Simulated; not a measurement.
# Si₃H₅F: one molecule under many settings, part 2 of 2

Gaussian basis; the settings change from run to run. Earlier steps stand in the parts before.

## (7) B2GP-PLYP/pcseg-2

The input, in.yaml:

```yaml
crystal:
  periodic: [false, false, false]
  atoms:
    - {symbol: F, position_ang: [-1.903983, 1.116964, -1.529745]}
    - {symbol: Si, position_ang: [-0.657753, 0.193389, -1.133337]}
    - {symbol: Si, position_ang: [1.096467, 0.757732, 0.258447]}
    - {symbol: Si, position_ang: [-0.389565, -0.996040, 0.827593]}
    - {symbol: H, position_ang: [-0.206278, -0.573200, -2.321783]}
    - {symbol: H, position_ang: [0.908759, 1.872799, 1.221031]}
    - {symbol: H, position_ang: [2.508964, 0.616278, -0.177605]}
    - {symbol: H, position_ang: [-0.091137, -2.450742, 0.821146]}
    - {symbol: H, position_ang: [-1.176974, -0.583682, 2.017253]}
basis:
  gaussian: {orbitals: pcseg-2}
hamiltonian: {xc: {name: B2GP-PLYP}}
output: {forces: true}
```

Started as:

```
$ dft run in.yaml --threads 2 --pin off --events-out ev --progress --plain --max-ram 4352MiB
```

Log, shortened:

```text
Functional definition: B2GP-PLYP
  name "B2GP-PLYP"
  cite "Karton, Tarnopolsky, Lamère, Schatz & Martin, J. Phys. Chem. A 112, 12868 (2008) doi:10.1021/jp801805p"
  cite "Becke, Phys. Rev. A 38, 3098 (1988) doi:10.1103/PhysRevA.38.3098"
  cite "Lee, Yang & Parr, Phys. Rev. B 37, 785 (1988) doi:10.1103/PhysRevB.37.785"
[...]
1229 factors; integrals over basis functions are off by at most 7.8e-4 eV
[...]
mean field -26411.31781089 eV, -970.5980273159 hartree, gradient 5.1e-6 eV, S^2 0.000000; 0 other end points of the search recorded, 0 dependent functions left out
16 core orbitals not correlated: weight in the atoms' cores, before any rotation towards them, 1.000 or more for the frozen orbitals, at most 0.000 for the correlated occupied ones
reference -26411.31796950 eV, -970.5980331447 hartree; 12, 12 occupied and 174, 174 virtual orbitals, 1229 factors
second order -18.53611196 eV of doubles, -0.00000000 eV of singles
[...]
Total energy: -26417.99096980 eV, -970.8432613828 hartree
Atom 0 at    -1.903983     1.116964    -1.529745 Å, force     0.058065    -0.039766     0.015119 eV/Å
Atom 1 at    -0.657753     0.193389    -1.133337 Å, force     0.042131    -0.088378    -0.141153 eV/Å
Atom 2 at     1.096467     0.757732     0.258447 Å, force     0.144987     0.113793     0.078251 eV/Å
Atom 3 at    -0.389565    -0.996040     0.827593 Å, force    -0.053654    -0.117848     0.151463 eV/Å
Atom 4 at    -0.206278    -0.573200    -2.321783 Å, force    -0.079103     0.118349     0.156563 eV/Å
Atom 5 at     0.908759     1.872799     1.221031 Å, force     0.037050    -0.143230    -0.151275 eV/Å
Atom 6 at     2.508964     0.616278    -0.177605 Å, force    -0.204937     0.020282     0.063136 eV/Å
Atom 7 at    -0.091137    -2.450742     0.821146 Å, force    -0.041290     0.211482     0.000930 eV/Å
Atom 8 at    -1.176974    -0.583682     2.017253 Å, force     0.096751    -0.074683    -0.173035 eV/Å
Dipole moment:     0.214754    -0.150485     0.092873 e Å
```

Wall time 13 s (2 threads of Arm Neoverse V2, shared host); peak memory 0.62 GiB.

Largest force 0.215 eV/Å, dipole 1.34 D.

## (8) PBE-QIDH/cc-pVTZ-DK

Options: multiplicity 3, a point charge of 0.50 e beside it, the search for lower states set to full.

in.yaml: that of step 7 with these lines changed.

```diff
@@ -13,4 +13,6 @@
 basis:
-  gaussian: {orbitals: pcseg-2}
-hamiltonian: {xc: {name: B2GP-PLYP}}
+  gaussian: {orbitals: cc-pVTZ-DK, point_charges: [{charge: 0.50, position_ang: [5.440, 0.417, 0.965]}]}
+magnetization: {spin_polarized: true, initial_magnetization: 2}
+hamiltonian: {xc: {name: PBE-QIDH}}
+scf: {lower_state_search: full}
 output: {forces: true}
```

Same command.

Log, shortened:

```text
Functional definition: PBE-QIDH
  name "PBE-QIDH"
  cite "Brémond, Sancho-García, Pérez-Jiménez & Adamo, J. Chem. Phys. 141, 031101 (2014) doi:10.1063/1.4890314"
  cite "Perdew, Burke & Ernzerhof, Phys. Rev. Lett. 77, 3865 (1996) doi:10.1103/PhysRevLett.77.3865"
[...]
1174 factors; integrals over basis functions are off by at most 1.0e-3 eV
[...]
mean field -26455.29860875 eV, -972.2142918261 hartree, gradient 2.0e-6 eV, S^2 2.017952; 6 other end points of the search recorded, 0 dependent functions left out
16 core orbitals not correlated: weight in the atoms' cores, before any rotation towards them, 1.000 or more for the frozen orbitals, at most 0.000 for the correlated occupied ones
reference -26455.29862314 eV, -972.2142923550 hartree; 13, 11 occupied and 173, 175 virtual orbitals, 1174 factors
second order -18.94251263 eV of doubles, -0.00000000 eV of singles
[...]
Total energy: -26461.61279402 eV, -972.4463338549 hartree
Relativity: scalar
Atom 0 at    -1.903983     1.116964    -1.529745 Å, force    -0.102218    -0.145276    -0.435512 eV/Å
Atom 1 at    -0.657753     0.193389    -1.133337 Å, force    -0.441648     0.467112    -0.678469 eV/Å
Atom 2 at     1.096467     0.757732     0.258447 Å, force    -0.924911    -1.969544     1.464409 eV/Å
Atom 3 at    -0.389565    -0.996040     0.827593 Å, force     2.172292     1.159157     0.681723 eV/Å
Atom 4 at    -0.206278    -0.573200    -2.321783 Å, force    -0.474251     0.316261    -0.194503 eV/Å
Atom 5 at     0.908759     1.872799     1.221031 Å, force     0.140129     0.397475    -0.449077 eV/Å
Atom 6 at     2.508964     0.616278    -0.177605 Å, force     0.256469     0.083386    -0.055136 eV/Å
Atom 7 at    -0.091137    -2.450742     0.821146 Å, force    -0.101252    -0.063594    -0.056764 eV/Å
Atom 8 at    -1.176974    -0.583682     2.017253 Å, force    -0.487933    -0.243210    -0.261469 eV/Å
Dipole moment:    -0.084889    -0.209603     0.004257 e Å
```

It took 65 s on 2 threads of Arm Neoverse V2, shared host; peak memory 0.99 GiB.

Largest force 2.623 eV/Å, dipole 1.09 D, ⟨S²⟩ 2.018.

## (9) wB97X-V/def2-SVP

Set apart from the defaults: unrestricted orbitals, atoms shaken by 0.15 Å, a grid of angular degree 11.

The input, in.yaml:

```yaml
crystal:
  periodic: [false, false, false]
  atoms:
    - {symbol: F, position_ang: [-1.925182, 1.008713, -1.530287]}
    - {symbol: Si, position_ang: [-0.508435, 0.101449, -1.171976]}
    - {symbol: Si, position_ang: [0.847334, 0.841740, 0.178208]}
    - {symbol: Si, position_ang: [-0.440407, -1.014560, 0.706167]}
    - {symbol: H, position_ang: [-0.276067, -0.611243, -2.020464]}
    - {symbol: H, position_ang: [1.003608, 1.734430, 1.223435]}
    - {symbol: H, position_ang: [2.861033, 0.491241, -0.376385]}
    - {symbol: H, position_ang: [0.011148, -2.203607, 0.395315]}
    - {symbol: H, position_ang: [-1.202877, -0.665168, 1.927756]}
basis:
  gaussian: {orbitals: def2-SVP, final_grid: {core_spheres: 5, valence_spheres: 4, degree: 11}}
magnetization: {spin_polarized: true, initial_magnetization: 0}
hamiltonian: {xc: {name: wB97X-V}}
output: {forces: true}
```

Launched as before.

Log, shortened:

```text
Functional definition: wB97X-V
  name "wB97X-V"
  cite "Mardirossian & Head-Gordon, Phys. Chem. Chem. Phys. 16, 9904 (2014) doi:10.1039/C3CP54374A"
  cite "Becke, J. Chem. Phys. 107, 8554 (1997) doi:10.1063/1.475007"
  cite "Vydrov & Van Voorhis, J. Chem. Phys. 133, 244103 (2010) doi:10.1063/1.3521275"
[...]
      + integral(e_c_pw_opposite_spin*poly(b97_u_opposite, cos0, cos1)) + vv10(b, c)
880 factors; integrals over basis functions are off by at most 1.2e-3 eV
336 factors; integrals over basis functions are off by at most 1.3e-5 eV
[...]
mean field -26411.53125468 eV, -970.6058712308 hartree, gradient 5.1e-5 eV, S^2 0.000000; 0 other end points of the search recorded, 0 dependent functions left out
[...]
reference -26411.53125368 eV, -970.6058711937 hartree; 28, 28 occupied and 65, 65 virtual orbitals, 880 factors
Total energy: -26411.53125368 eV, -970.6058711937 hartree
Atom 0 at    -1.925182     1.008713    -1.530287 Å, force     1.686299    -0.939829     0.136311 eV/Å
Atom 1 at    -0.508435     0.101449    -1.171976 Å, force    -8.935602     9.914668     6.998332 eV/Å
Atom 2 at     0.847334     0.841740     0.178208 Å, force     7.000165    -0.988621     0.120296 eV/Å
Atom 3 at    -0.440407    -1.014560     0.706167 Å, force    -1.496337     3.436130     2.197528 eV/Å
Atom 4 at    -0.276067    -0.611243    -2.020464 Å, force     3.607686    -8.917644   -11.226930 eV/Å
Atom 5 at     1.003608     1.734430     1.223435 Å, force    -0.247073     1.811057     1.524465 eV/Å
Atom 6 at     2.861033     0.491241    -0.376385 Å, force    -3.171279     0.535045     0.788656 eV/Å
Atom 7 at     0.011148    -2.203607     0.395315 Å, force     1.652501    -4.634631    -0.572399 eV/Å
Atom 8 at    -1.202877    -0.665168     1.927756 Å, force    -0.096360    -0.216176     0.033741 eV/Å
Dipole moment:     0.026086    -0.198346     0.142871 e Å
```

It took 5 s on 2 threads of Arm Neoverse V2, shared host.

Largest force 15.071 eV/Å, dipole 1.18 D, ⟨S²⟩ 0.000.

## (10) BCCD(T)/def2-mTZVPP

This run has multiplicity 3, restricted open-shell orbitals.

The input, in.yaml:

```yaml
crystal:
  periodic: [false, false, false]
  atoms:
    - {symbol: F, position_ang: [-1.903983, 1.116964, -1.529745]}
    - {symbol: Si, position_ang: [-0.657753, 0.193389, -1.133337]}
    - {symbol: Si, position_ang: [1.096467, 0.757732, 0.258447]}
    - {symbol: Si, position_ang: [-0.389565, -0.996040, 0.827593]}
    - {symbol: H, position_ang: [-0.206278, -0.573200, -2.321783]}
    - {symbol: H, position_ang: [0.908759, 1.872799, 1.221031]}
    - {symbol: H, position_ang: [2.508964, 0.616278, -0.177605]}
    - {symbol: H, position_ang: [-0.091137, -2.450742, 0.821146]}
    - {symbol: H, position_ang: [-1.176974, -0.583682, 2.017253]}
basis:
  gaussian: {orbitals: def2-mTZVPP}
magnetization: {spin_polarized: false, initial_magnetization: 2}
hamiltonian: {xc: {name: HF}}
correlation: {method: bccd_t}
```

The command is unchanged.

Log, shortened:

```text
Functional definition: HF
  name "HF"
  cite "Fock, Z. Phys. 61, 126 (1930) doi:10.1007/BF01340294"
  parent pbe
[...]
1205 factors; integrals over basis functions are off by at most 8.3e-4 eV
[...]
mean field -26369.71145421 eV, -969.0690219097 hartree, gradient 2.2e-6 eV, S^2 2.000000; 14 other end points of the search recorded, 0 dependent functions left out
[...]
determinant -26369.71145421 eV, -969.0690219097 hartree, with singles and doubles -26385.14735373 eV, -969.6362807543 hartree
determinant -26369.71033855 eV, -969.0689809099 hartree, with singles and doubles -26385.14646663 eV, -969.6362481542 hartree
determinant -26369.64387604 eV, -969.0665384578 hartree, with singles and doubles -26385.18374372 eV, -969.6376180617 hartree
determinant -26369.60079020 eV, -969.0649550823 hartree, with singles and doubles -26384.97570342 eV, -969.6299727216 hartree
[...]
determinant -26369.60079020 eV, -969.0649550823 hartree, with singles and doubles -26384.92670943 eV, -969.6281722259 hartree
determinant -26369.56587970 eV, -969.0636721453 hartree, with singles and doubles -26384.92672966 eV, -969.6281729693 hartree
determinant -26369.56452594 eV, -969.0636223957 hartree, with singles and doubles -26384.92668516 eV, -969.6281713340 hartree
16 core orbitals not correlated: weight in the atoms' cores, before any rotation towards them, 1.000 or more for the frozen orbitals, at most 0.000 for the correlated occupied ones
reference -26369.64387604 eV, -969.0665384578 hartree; 13, 11 occupied and 101, 103 virtual orbitals, 1205 factors
second order -14.15067477 eV of doubles, -0.07601124 eV of singles
cycle   1  -15.44482139 eV  change    4.1e-2 eV  update   1.3e-2
[...]
cycle  10  -15.44616566 eV  change    7.8e-6 eV  update   2.7e-5
perturbative correction -0.63601552 eV, -0.0233731394 hartree
Total energy: -26385.72605722 eV, -969.6575477155 hartree
```

It took 6.1 min on 2 threads of Arm Neoverse V2, shared host; peak memory 1.9 GiB.

## (11) All runs side by side

| level | charge | multiplicity | geometry | functions | energy (eV) | time |
| --- | --- | --- | --- | --- | --- | --- |
| r2SCAN50/pcseg-2 | 0 | 1 | relaxed | 202 | -26429.025 | 7 s |
| PBE/aug-cc-pVDZ | 0 | 1 | shaken | 149 | -26416.500 | 3.4 s |
| wPBEh/def2-mTZVPP | 1 | 2 | relaxed | 130 | -26413.001 | 32 s |
| r2SCAN0/aug-cc-pVTZ | 0 | 3 | scaled | 311 | -26420.464 | 2.3 min |
| r2SCAN50/ANO-RCC-VTZP | 1 | 2 | shaken | 202 | -26470.830 | 68 s |
| B2GP-PLYP/pcseg-2 | 0 | 1 | relaxed | 202 | -26417.991 | 13 s |
| PBE-QIDH/cc-pVTZ-DK | 0 | 3 | relaxed, point charge | 202 | -26461.613 | 65 s |
| wB97X-V/def2-SVP | 0 | 1 | shaken | 93 | -26411.531 | 5 s |
| BCCD(T)/def2-mTZVPP | 0 | 3 | relaxed | 130 | -26385.726 | 6.1 min |

## (12) Summary of results

The summary covers parts 1 to 2.

| quantity | value |
| --- | --- |
| runs | 9 |
| quickest | PBE/aug-cc-pVDZ, 3.4 s |
| slowest | BCCD(T)/def2-mTZVPP, 6.1 min |
| spread of total energies, same state and geometry | 11.0 eV |
| dipole, same state and geometry | 1.34 to 1.43 D |

In words: Run time spans a factor of 109, from PBE/aug-cc-pVDZ to BCCD(T)/def2-mTZVPP. The jobs differ in tasks and options as well as level. Total energies at one charge and spin differ by 11 eV between levels, so only differences within one level mean anything. At the PBE0-D4/def2-TZVP geometry and in the same state, runs without warnings or point charges leave forces up to 0.82 eV/Å (r2SCAN50/pcseg-2), against 15.1 eV/Å where the atoms were moved.
